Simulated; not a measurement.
# SrCrO3 (Pm-3m): from the listed cell to zero pressure

Where does the pressure of SrCrO3 (Pm-3m) vanish?

Program: an electronic-structure code. Level of theory: DFT PBE+U (U_eff = 3.7 eV on Cr 3d), scalar-relativistic, plane waves, PAW. These are calculated values, not measurements.

These runs use a low cutoff (300 eV) and a coarse mesh on purpose, to show what cheap settings give: their numbers aren't properties of the material.

## 1. Starting point

Symmetry: Pm-3m, No. 221, cubic system. The conventional cell has a = 3.893 Å, b = 3.893 Å, c = 3.893 Å, α = 90.00°, β = 90.00°, γ = 90.00°. Around Sr (site symmetry m-3m) lie 12 O at 2.75 Å. Cr (site symmetry m-3m) is surrounded by 6 O at 1.95 Å. O (site symmetry 4/mmm) is surrounded by 2 Cr at 1.95 Å and 4 Sr at 2.75 Å.

Coordinates:

```cif
data_structure
_symmetry_space_group_name_H-M 'Pm-3m'
_symmetry_Int_Tables_number 221
_cell_length_a 3.8932
_cell_length_b 3.8932
_cell_length_c 3.8932
_cell_angle_alpha 90.000
_cell_angle_beta 90.000
_cell_angle_gamma 90.000
_cell_volume 59.01
loop_
_atom_site_label
_atom_site_type_symbol
_atom_site_symmetry_multiplicity
_atom_site_Wyckoff_symbol
_atom_site_fract_x
_atom_site_fract_y
_atom_site_fract_z
_atom_site_occupancy
Sr1 Sr 1 b 0.50000 0.50000 0.50000 1
Cr1 Cr 1 a 0.00000 0.00000 0.00000 1
O1 O 3 d 0.50000 0.00000 0.00000 1
```

Starting moments: Cr 2.00 μB.

## 2. First run, at the start cell

The input, input.yaml:

```yaml
crystal:
  lattice:
    - [3.893204, 0.0, 0.0]
    - [0.0, 3.893204, 0.0]
    - [0.0, 0.0, 3.893204]
  atoms:
    - { symbol: Sr, position: [0.5, 0.5, 0.5] }
    - { symbol: Cr, position: [0.0, 0.0, 0.0], spin: 2.0 }
    - { symbol: O, position: [0.5, 0.0, 0.0] }
    - { symbol: O, position: [0.0, 0.5, 0.0] }
    - { symbol: O, position: [0.0, 0.0, 0.5] }
basis:
  ecutwfc: 300
  ecutrho_ratio: 4
kpoints:
  mp_grid: { grid: [4, 4, 4] }
hamiltonian:
  xc: pbe
  hubbard: { sites: [{ species: Cr, l: d, u_eff: 3.7 }] }
scf:
  occupations: { method: gaussian, width: 0.05 }
output:
  forces: true
  stress: true
  eigenvalues: true
  populations: true
  hubbard: { sites: [{ species: Cr, l: d }] }
magnetization:
  spin_polarized: true
```

The run is started by

```bash
$ dft run input.yaml --threads 2 --pin off --max-ram 5120MiB --backend cpu --events-out ev --progress --plain --runs-dir out
```

Standard output:

```text
Warning: basis.ecutwfc = 300 eV is below the records' recommended 420 eV, and the density's cutoff is lower with it unless basis.ecutrho_ratio is high enough to keep the records' density cutoff: compare with a run at a higher cutoff
Warning: basis.ecutrho_ratio = 4 (ecutrho = 1200 eV) is below the records' recommended 1680 eV
Warning: RAYON_NUM_THREADS=2 ignored (pool sized by the plan → 2); use --threads N
Sr: projections on atomic orbitals take those of the free atom [Ar 3d10] 4s2 4p6 5s2, of charge +0.00 (hamiltonian.pseudopotentials.projection_atoms); the dataset's partial waves leave at most 2.8e-6 of an orbital's norm unspanned inside its sphere
Cr: projections on atomic orbitals take those of the free atom [Ne] 3s2 3p6 3d5 4s1, of charge +0.00 (hamiltonian.pseudopotentials.projection_atoms); the dataset's partial waves leave at most 7.0e-7 of an orbital's norm unspanned inside its sphere
O: projections on atomic orbitals take those of the free atom [He] 2s2 2p4, of charge +0.00 (hamiltonian.pseudopotentials.projection_atoms); the dataset's partial waves leave at most 1.9e-8 of an orbital's norm unspanned inside its sphere
Engine: dft, aarch64-unknown-linux-gnu
Pseudopotentials: kind: paw
Pseudopotential: Sr, paw, valence charge 10, recommended cutoff 420 eV (normal), Sr.paw
Pseudopotential: Cr, paw, valence charge 14, recommended cutoff 420 eV (normal), Cr.paw
Pseudopotential: O, paw, valence charge 6, recommended cutoff 420 eV (normal), O.paw
Functional definition: PBE
  parameter kappa = 0.804
  parameter beta = 0.06672455060314922
  exchange = pbe_x(kappa = kappa, mu = beta*pi^2/3)
  correlation = pbe_c(beta = beta)
Crystal: 5 atoms, lattice volume = 59.009 Å³
Basis set: ecut = 300 eV, 739 PW (Γ), exchange–correlation on 48×48×48 points (8 copies of the dense FFT grid, shifted against one another)
Bands: 27, of which v1, the nominal top of the filled ones, is band 21 counted from 1 (20 counted from 0)
Symmetry: 48 space group operations
Space group: Pm-3m (ITA 221), of the structure as read, at distance tolerance 3.9e-5 Å
Magnetic group: BNS 221.92 (UNI 1594), of the structure as read, at distance tolerance 3.9e-5 Å
k-points: 10 of 64
Non-local potential: Sr, projectors of the file, l = 0: 3, l = 1: 2, l = 2: 2
Non-local potential: Cr, projectors of the file, l = 0: 3, l = 1: 2, l = 2: 3, l = 3: 1
Non-local potential: O, projectors of the file, l = 0: 2, l = 1: 2, l = 2: 1
PAW form: soft (Blöchl's): semilocal exchange-correlation on the pseudo side does not see the compensation charge
PAW one-centre angular grid: Sr, 110 points (default); XC on 64 Gauss nodes
PAW one-centre angular grid: Cr, 590 points (default); XC on 64 Gauss nodes
PAW one-centre angular grid: O, 110 points (default); XC on 64 Gauss nodes
Initial density: superposition of atomic densities (chi_scale 0.1, normalization cell, long waves kept (reshape's long-wave potential 0.00 eV rms))
Starting moments: Σ|m| = 2 μB on 1 of 5 sites
Initial wavefunctions: pseudopotential atomic-orbital guess
Functional: x = pbe(κ = 0.804, μ = 0.2195149727645171), c = pbe(β = 0.06672455060314922)
SCF iter   1: F=—  HF=-8624.677271 eV  |F-HF|=—  |Δ(HF+E_count)|=         —  Δρ=5.95e-2 (↑5.95e-2 ↓5.23e-2)  dr2=8.54e0  dr2_m=1.53e-1  M=2.000 μB ∫|m|=2.238 μB  β_m=1.00  ethr=3.10e-3  ⟨swp⟩=6.5  Hψ=2434  notcnv=0
preconditioner: auto → Kerker (q_TF=auto, 2.578 Å⁻¹)  [metal: Δε(μ)=0.030 eV  Ē_g=13.052 eV  σ=0.050 eV  W_gap=0.31  n_scr=18 (ndim 8)  ℏωp=27.3 eV  f_vac=0.000  D(μ)=5.23/eV (n_scr^D=80)]
spin=Collinear: Kerker preconditioning applied to the charge; magnetization (m = ρ↑ − ρ↓) channel mixes plain (no charge-response kernel on spin).
SCF iter   2: F=—  HF=-8623.959827 eV  |F-HF|=—  |Δ(HF+E_count)|=   7.17e-1  Δρ=3.37e-2 (↑2.60e-2 ↓3.37e-2)  dr2=2.63e0  dr2_m=4.20e-2  M=2.000 μB ∫|m|=2.432 μB  β_m=1.00  ethr=3.10e-3  ⟨swp⟩=2.3  Hψ=1198  notcnv=0  defer=28
SCF iter   3: F=—  HF=-8623.647515 eV  |F-HF|=—  |Δ(HF+E_count)|=   3.12e-1  Δρ=2.27e-2 (↑2.27e-2 ↓1.42e-2)  dr2=6.04e-1  dr2_m=4.11e-2  M=2.000 μB ∫|m|=2.649 μB  β_m=1.00  ethr=3.10e-3  ⟨swp⟩=2.7  Hψ=939  notcnv=0  defer=27
SCF iter   4: F=—  HF=-8623.662056 eV  |F-HF|=—  |Δ(HF+E_count)|=   1.45e-2  Δρ=1.99e-2 (↑1.99e-2 ↓1.36e-2)  dr2=8.16e-1  dr2_m=8.78e-3  M=2.000 μB ∫|m|=2.574 μB  β_m=0.30  ethr=1.44e-3  ⟨swp⟩=2.5  Hψ=1154  notcnv=0  defer=25
SCF iter   5: F=—  HF=-8623.797115 eV  |F-HF|=—  |Δ(HF+E_count)|=   1.35e-1  Δρ=4.22e-2 (↑4.22e-2 ↓1.54e-2)  dr2=1.93e0  dr2_m=1.04e-1  M=2.019 μB ∫|m|=3.016 μB  β_m=1.00  ethr=1.44e-3  ⟨swp⟩=2.6  Hψ=1112  notcnv=0  defer=24
SCF iter   6: F=—  HF=-8623.697547 eV  |F-HF|=—  |Δ(HF+E_count)|=   9.96e-2  Δρ=2.30e-2 (↑2.30e-2 ↓4.46e-3)  dr2=4.00e-1  dr2_m=5.37e-2  M=2.000 μB ∫|m|=2.696 μB  β_m=0.30  ethr=1.44e-3  ⟨swp⟩=2.5  Hψ=1181  notcnv=0  defer=22
SCF iter   7: F=—  HF=-8623.674977 eV  |F-HF|=—  |Δ(HF+E_count)|=   2.26e-2  Δρ=5.18e-3 (↑2.02e-3 ↓5.18e-3)  dr2=2.84e-2  dr2_m=2.24e-3  M=2.000 μB ∫|m|=2.827 μB  β_m=1.00  ethr=9.52e-4  ⟨swp⟩=2.1  Hψ=792  notcnv=0  defer=24
SCF iter   8: F=—  HF=-8623.698888 eV  |F-HF|=—  |Δ(HF+E_count)|=   2.39e-2  Δρ=3.24e-3 (↑3.24e-3 ↓2.47e-3)  dr2=1.92e-2  dr2_m=1.77e-4  M=2.000 μB ∫|m|=2.833 μB  β_m=1.00  ethr=6.76e-5  ⟨swp⟩=1.0  Hψ=584  notcnv=0  defer=23
SCF iter   9: F=—  HF=-8623.705293 eV  |F-HF|=—  |Δ(HF+E_count)|=   6.40e-3  Δρ=6.61e-4 (↑6.61e-4 ↓3.39e-4)  dr2=1.20e-4  dr2_m=9.27e-5  M=2.000 μB ∫|m|=2.822 μB  β_m=0.30  ethr=4.57e-5  ⟨swp⟩=2.0  Hψ=647  notcnv=0  defer=23
SCF iter  10: F=—  HF=-8623.710577 eV  |F-HF|=—  |Δ(HF+E_count)|=   5.28e-3  Δρ=5.64e-4 (↑5.64e-4 ↓2.61e-4)  dr2=8.46e-5  dr2_m=5.77e-5  M=2.000 μB ∫|m|=2.828 μB  β_m=0.30  ethr=2.86e-7  ⟨swp⟩=2.5  Hψ=923  notcnv=0  defer=23
SCF iter  11: F=—  HF=-8623.713576 eV  |F-HF|=—  |Δ(HF+E_count)|=   3.00e-3  Δρ=5.93e-4 (↑5.93e-4 ↓4.05e-4)  dr2=2.82e-4  dr2_m=7.35e-5  M=2.000 μB ∫|m|=2.835 μB  β_m=1.00  ethr=2.02e-7  ⟨swp⟩=2.0  Hψ=898  notcnv=0  defer=23
SCF iter  12: F=—  HF=-8623.715184 eV  |F-HF|=—  |Δ(HF+E_count)|=   1.61e-3  Δρ=1.70e-4 (↑1.70e-4 ↓1.35e-4)  dr2=3.34e-6  dr2_m=1.06e-5  M=2.000 μB ∫|m|=2.838 μB  β_m=1.00  ethr=2.02e-7  ⟨swp⟩=2.0  Hψ=906  notcnv=0  defer=23
SCF iter  13: F=—  HF=-8623.716188 eV  |F-HF|=—  |Δ(HF+E_count)|=   1.00e-3  Δρ=2.03e-4 (↑2.03e-4 ↓1.05e-4)  dr2=5.95e-6  dr2_m=9.25e-6  M=2.000 μB ∫|m|=2.842 μB  β_m=1.00  ethr=7.95e-9  ⟨swp⟩=2.3  Hψ=950  notcnv=0  defer=23
SCF iter  14: F=—  HF=-8623.716757 eV  |F-HF|=—  |Δ(HF+E_count)|=   5.69e-4  Δρ=1.19e-4 (↑1.19e-4 ↓1.08e-4)  dr2=9.73e-6  dr2_m=3.43e-6  M=2.000 μB ∫|m|=2.844 μB  β_m=0.30  ethr=7.95e-9  ⟨swp⟩=2.0  Hψ=915  notcnv=0  defer=23
Mixer restart at iter 14: flushing history
spin-set hold released at iteration 14 (settled: charge residual and site-moment steps within their bounds): the magnetisation degrees of freedom join the quasi-Newton model from the next iteration; the mixer history was flushed
SCF iter  15: F=—  HF=-8623.717107 eV  |F-HF|=—  |Δ(HF+E_count)|=   3.50e-4  Δρ=1.71e-4 (↑1.71e-4 ↓9.74e-5)  dr2=2.30e-6  dr2_m=8.23e-6  M=2.000 μB ∫|m|=2.847 μB  β_m=0.65  ethr=7.95e-9  ⟨swp⟩=2.0  Hψ=899  notcnv=0  defer=23
SCF iter  16: F=—  HF=-8623.717597 eV  |F-HF|=—  |Δ(HF+E_count)|=   4.90e-4  Δρ=2.10e-4 (↑2.10e-4 ↓1.80e-4)  dr2=6.78e-5  dr2_m=3.39e-6  M=2.000 μB ∫|m|=2.851 μB  β_m=0.56  ethr=5.49e-9  ⟨swp⟩=2.8  Hψ=1016  notcnv=0  defer=23
SCF iter  17: F=—  HF=-8623.717591 eV  |F-HF|=—  |Δ(HF+E_count)|=   6.38e-6  Δρ=1.40e-4 (↑1.40e-4 ↓4.74e-5)  dr2=3.61e-6  dr2_m=4.67e-6  M=2.000 μB ∫|m|=2.853 μB  β_m=0.75  ethr=5.49e-9  ⟨swp⟩=2.2  Hψ=946  notcnv=0  defer=23
SCF iter  18: F=—  HF=-8623.717593 eV  |F-HF|=—  |Δ(HF+E_count)|=   2.51e-6  Δρ=2.23e-5 (↑2.23e-5 ↓1.15e-5)  dr2=5.05e-8  dr2_m=1.52e-7  M=2.000 μB ∫|m|=2.854 μB  β_m=0.88  ethr=2.38e-10  ⟨swp⟩=6.8  Hψ=2432  notcnv=0
SCF iter  19: F=-8623.717593 eV  HF=-8623.717593 eV  |F-HF|=2.72e-9  |Δ(HF+E_count)|=   1.18e-7  Δρ=3.07e-6 (↑2.16e-6 ↓3.07e-6)  dr2=2.02e-9  dr2_m=3.37e-9  M=2.000 μB ∫|m|=2.854 μB  ethr=1.20e-10  ⟨swp⟩=3.8  Hψ=1523  notcnv=0
SCF 1 converged in 19 iterations: F = -8623.717593 eV  dr2 = 2.02e-9
Symmetry: 16 space group operations
k-points: 18 of 64
Initial density: read from a saved state, or passed on in memory by an earlier SCF of this step, an earlier step, the calling program or the single point that the run made first
Starting moments: Σ|m| = 2 μB on 1 of 5 sites; this step starts from the density that it was given
Initial wavefunctions: those read from a saved state, or passed on in memory by an earlier step or the calling program
iter 1 solved again at ethr=4.80e-12 eV; its pass at ethr=2.38e-6 eV (dr2=2.02e-9 eV) is discarded
SCF iter   1: F=—  HF=-8623.717593 eV  |F-HF|=—  |Δ(HF+E_count)|=         —  Δρ=3.07e-6 (↑2.17e-6 ↓3.07e-6)  dr2=2.02e-9  dr2_m=3.38e-9  M=2.000 μB ∫|m|=2.854 μB  ethr=4.80e-12  ⟨swp⟩=1.0  Hψ=5004  notcnv=0
preconditioner: auto → Kerker (q_TF=auto, 2.578 Å⁻¹)  [metal: Δε(μ)=0.047 eV  Ē_g=12.346 eV  σ=0.050 eV  W_gap=0.48  n_scr=18 (ndim 8)  ℏωp=27.3 eV  f_vac=0.000  D(μ)=4.17/eV (n_scr^D=32)]
spin=Collinear: Kerker preconditioning applied to the charge; magnetization (m = ρ↑ − ρ↓) channel mixes plain (no charge-response kernel on spin).
SCF iter   2: F=—  HF=-8623.717593 eV  |F-HF|=—  |Δ(HF+E_count)|=   3.41e-7  Δρ=8.59e-5 (↑8.59e-5 ↓3.50e-5)  dr2=7.07e-6  dr2_m=4.83e-7  M=2.000 μB ∫|m|=2.854 μB  ethr=2.38e-6  ⟨swp⟩=1.0  Hψ=3572  notcnv=0
SCF iter   3: F=—  HF=-8623.717593 eV  |F-HF|=—  |Δ(HF+E_count)|=   2.92e-7  Δρ=1.08e-5 (↑1.08e-5 ↓4.14e-6)  dr2=7.20e-8  dr2_m=2.10e-8  M=2.000 μB ∫|m|=2.854 μB  ethr=2.38e-10  ⟨swp⟩=1.8  Hψ=2212  notcnv=0
SCF iter   4: F=-8623.717593 eV  HF=-8623.717593 eV  |F-HF|=2.22e-9  |Δ(HF+E_count)|=   5.38e-8  Δρ=1.37e-6 (↑1.37e-6 ↓7.46e-7)  dr2=2.43e-9  dr2_m=8.79e-11  M=2.000 μB ∫|m|=2.854 μB  ethr=2.38e-10  ⟨swp⟩=1.0  Hψ=2088  notcnv=0
an SCF along what the orbitals of the run's state read of its open shells (or to have them read: on a GPU, or by another smearing), with 32 of the crystal's symmetry operations given up (18 k-points in place of 10), reached no lower state that the run goes on to. This is no proof of a minimum
Symmetry: 12 space group operations
k-points: 13 of 64
iter 1 solved again at ethr=4.80e-12 eV; its pass at ethr=2.38e-6 eV (dr2=2.02e-9 eV) is discarded
SCF iter   1: F=—  HF=-8623.717593 eV  |F-HF|=—  |Δ(HF+E_count)|=         —  Δρ=3.07e-6 (↑2.17e-6 ↓3.07e-6)  dr2=2.02e-9  dr2_m=3.38e-9  M=2.000 μB ∫|m|=2.854 μB  ethr=4.80e-12  ⟨swp⟩=1.0  Hψ=3582  notcnv=0
spin=Collinear: Kerker preconditioning applied to the charge; magnetization (m = ρ↑ − ρ↓) channel mixes plain (no charge-response kernel on spin).
SCF iter   2: F=—  HF=-8623.717586 eV  |F-HF|=—  |Δ(HF+E_count)|=   6.73e-6  Δρ=1.31e-4 (↑1.31e-4 ↓6.27e-5)  dr2=2.02e-5  dr2_m=8.44e-7  M=2.000 μB ∫|m|=2.853 μB  ethr=2.38e-6  ⟨swp⟩=1.0  Hψ=2563  notcnv=0
SCF iter   3: F=—  HF=-8623.717593 eV  |F-HF|=—  |Δ(HF+E_count)|=   6.74e-6  Δρ=6.16e-6 (↑6.16e-6 ↓3.74e-6)  dr2=4.55e-8  dr2_m=3.60e-9  M=2.000 μB ∫|m|=2.854 μB  ethr=2.38e-10  ⟨swp⟩=1.2  Hψ=1512  notcnv=0
SCF iter   4: F=-8623.717593 eV  HF=-8623.717593 eV  |F-HF|=7.64e-11  |Δ(HF+E_count)|=   1.34e-9  Δρ=3.25e-7 (↑2.15e-7 ↓3.25e-7)  dr2=8.85e-11  dr2_m=1.24e-11  M=2.000 μB ∫|m|=2.854 μB  ethr=1.35e-10  ⟨swp⟩=1.0  Hψ=1508  notcnv=0
an SCF along what the orbitals of the run's state read of its open shells (or to have them read: on a GPU, or by another smearing), with 36 of the crystal's symmetry operations given up (13 k-points in place of 10), reached no lower state that the run goes on to. This is no proof of a minimum
SCF converged after 19 iterations
Magnetization: 2.0000 μB (22.0000 up, 20.0000 down)
Absolute magnetization: 2.8533 μB (∫|ρ↑−ρ↓|, with the PAW one-centre terms)
Spin contamination: 0.2877 ħ² per cell (⟨S²⟩ above its minimum at these occupations)
Per-site moments (μB) at R_I (Å): [(0.0019636373130436048, 1.135575766438819), (1.9947562199973508, 0.802973325), (-0.12934192637183076, 0.802973325), (-0.12934192637183106, 0.802973325), (-0.12934192637183103, 0.802973325)]
Free energy (F): -8623.717593 eV
Harris-Foulkes:  -8623.717593 eV  (|F-HF|=2.72e-9)
Internal energy: -8623.712382 eV  (E = F + TS)
E sigma→0 (E₀):  -8623.714988 eV
Entropy (-TS):   -0.005211 eV (-1.042 meV/atom)
Fermi energy:    10.084768 eV
--- Per-component energies (eV) ---
  E_band       = -292.677464
  E_kinetic    = 1119.789975
  E_local      = -3224.071735  (includes V_loc(G=0)·N_el)
  E_nonlocal   = 416.845022
  E_hartree    = 1204.578704
  E_xc         = -537.579302
  E_vxc        = -626.831860  (∫ρ·V_xc dr)
  E_hubbard    = 2.887096  (on-site DFT+U / exact-exchange correction)
  E_vhub       = -2.249587  (the Hubbard potential's part of the band-sum identity)
  E_paw        = -4361.187114  (= ΣΔE_a)
  E_vpaw       = -385.349551  (= ΣTr[D̂ρ^β])
  E_aug_tail   = 0.032229  (compensation charges beyond the density's cutoff)
  E_ewald      = -3245.007256
  E_smearing   = -0.005211  (= −TS)
  E_closure    = -0.000000  (closes the sum)
  Σ components = -8623.717593   (vs F -8623.717593, Δ=0.00e0)
--- Forces (eV/Å), atoms counted from 1 ---
  atom   1  Sr    -0.00000000     0.00000000     0.00000000
  atom   2  Cr    -0.00000000     0.00000000     0.00000000
  atom   3  O      0.00000000    -0.00000000    -0.00000000
  atom   4  O      0.00000000     0.00000000    -0.00000000
  atom   5  O      0.00000000     0.00000000     0.00000000
  max |Σ_I F_I| component: 1.85e-29 eV/Å
--- Stress (GPa, compression-positive) ---
       -4.233338      -0.000000       0.000000
       -0.000000      -4.233338       0.000000
        0.000000       0.000000      -4.233338
  P = ⅓ Tr σ = -4.2333 GPa (-42.333 kbar)
--- Band table (eV; the first three rows and the last of 20) ---
  k-point 0 ↑: bands = ["-63.3886", "-34.6446", "-34.6446", "-34.6446", "-22.7321", "-7.8296", "-6.4984", "-6.4984", "-4.7274", "-4.7274", "-4.7274", "6.4649", "6.4649", "6.4649", "7.1471", "7.1471", "7.1471", "8.7800", "8.7800", "8.7800", "9.5103", "9.5103", "9.5103", "11.1926", "11.1926", "15.4498", "15.4498"]
  k-point 1 ↑: bands = ["-63.3884", "-34.6436", "-34.6406", "-34.6406", "-22.7196", "-7.8395", "-6.6124", "-6.4787", "-4.7039", "-4.7039", "-4.4189", "5.7250", "6.2404", "6.2404", "6.7727", "6.7727", "7.1902", "8.1798", "8.3876", "9.1037", "9.1037", "9.8209", "9.8209", "11.2318", "12.6639", "16.3691", "16.3853"]
  k-point 2 ↑: bands = ["-63.3878", "-34.6452", "-34.6385", "-34.6385", "-22.7070", "-7.9055", "-6.5960", "-6.4601", "-4.6802", "-4.6802", "-4.1814", "5.0601", "6.0111", "6.0111", "6.5412", "6.5412", "7.2302", "7.4962", "8.0161", "9.0831", "9.0831", "10.2827", "10.2827", "11.2434", "13.4888", "17.3461", "17.4916"]
  k-point 9 ↓: bands = ["-60.8560", "-32.1760", "-32.1760", "-32.1760", "-22.6669", "-6.7499", "-6.7499", "-6.7499", "-4.9720", "-4.9720", "-4.9720", "4.4327", "5.8548", "5.8548", "6.4759", "6.4759", "6.4759", "9.7759", "9.7759", "9.7759", "14.2700", "14.2700", "14.2700", "16.4816", "16.4816", "16.9720", "16.9720"]
Occupation matrices written to <dir>
--- Löwdin populations: 5 sites ---
  site symbol       q [e]    m [muB]
     0     Sr      8.2634     0.0239
     1     Cr     12.7445     2.3743
     2      O      6.8845    -0.1519
     3      O      6.8845    -0.1519
     4      O      6.8845    -0.1519
  spilling = 0.008058 (of n_electrons = 42.000000)
--- Occupation matrices: 1 shell (run DFT+U table (all-electron-ortho-atomic); ε = 1.43e-3) ---
  Cr1 d_3D: site group Oh (m-3m)
  Cr1 d_3D up     Tr n = 3.3497  λ = 0.364 0.364 0.874 0.874 0.874  [2× z2 0.50 (Eg 1.00) Eg(1.00) | 3× xz 0.33 (T2g 1.00) T2g(1.00)]
  Cr1 d_3D dn     Tr n = 0.9875  λ = 0.140 0.140 0.140 0.284 0.284  [3× xz 0.33 (T2g 1.00) T2g(1.00) | 2× z2 0.50 (Eg 1.00) Eg(1.00)]
  Tr n, λ and their labels are of the run-group-symmetrised matrices; stabiliser: 48 of 96 elements of G0×{1,Θ} (closed), max defect 1.7e-15 at τ = 3.0e-4
```

Wall time 10 s (2 threads of Arm Neoverse V1, shared host); peak memory 0.4 GiB.

Result: volume 11.802 Å³/atom, pressure -4.23 GPa, no gap, moments in the atoms' spheres Cr 1.99; O -0.13 μB.

[end of part 1 of 4]
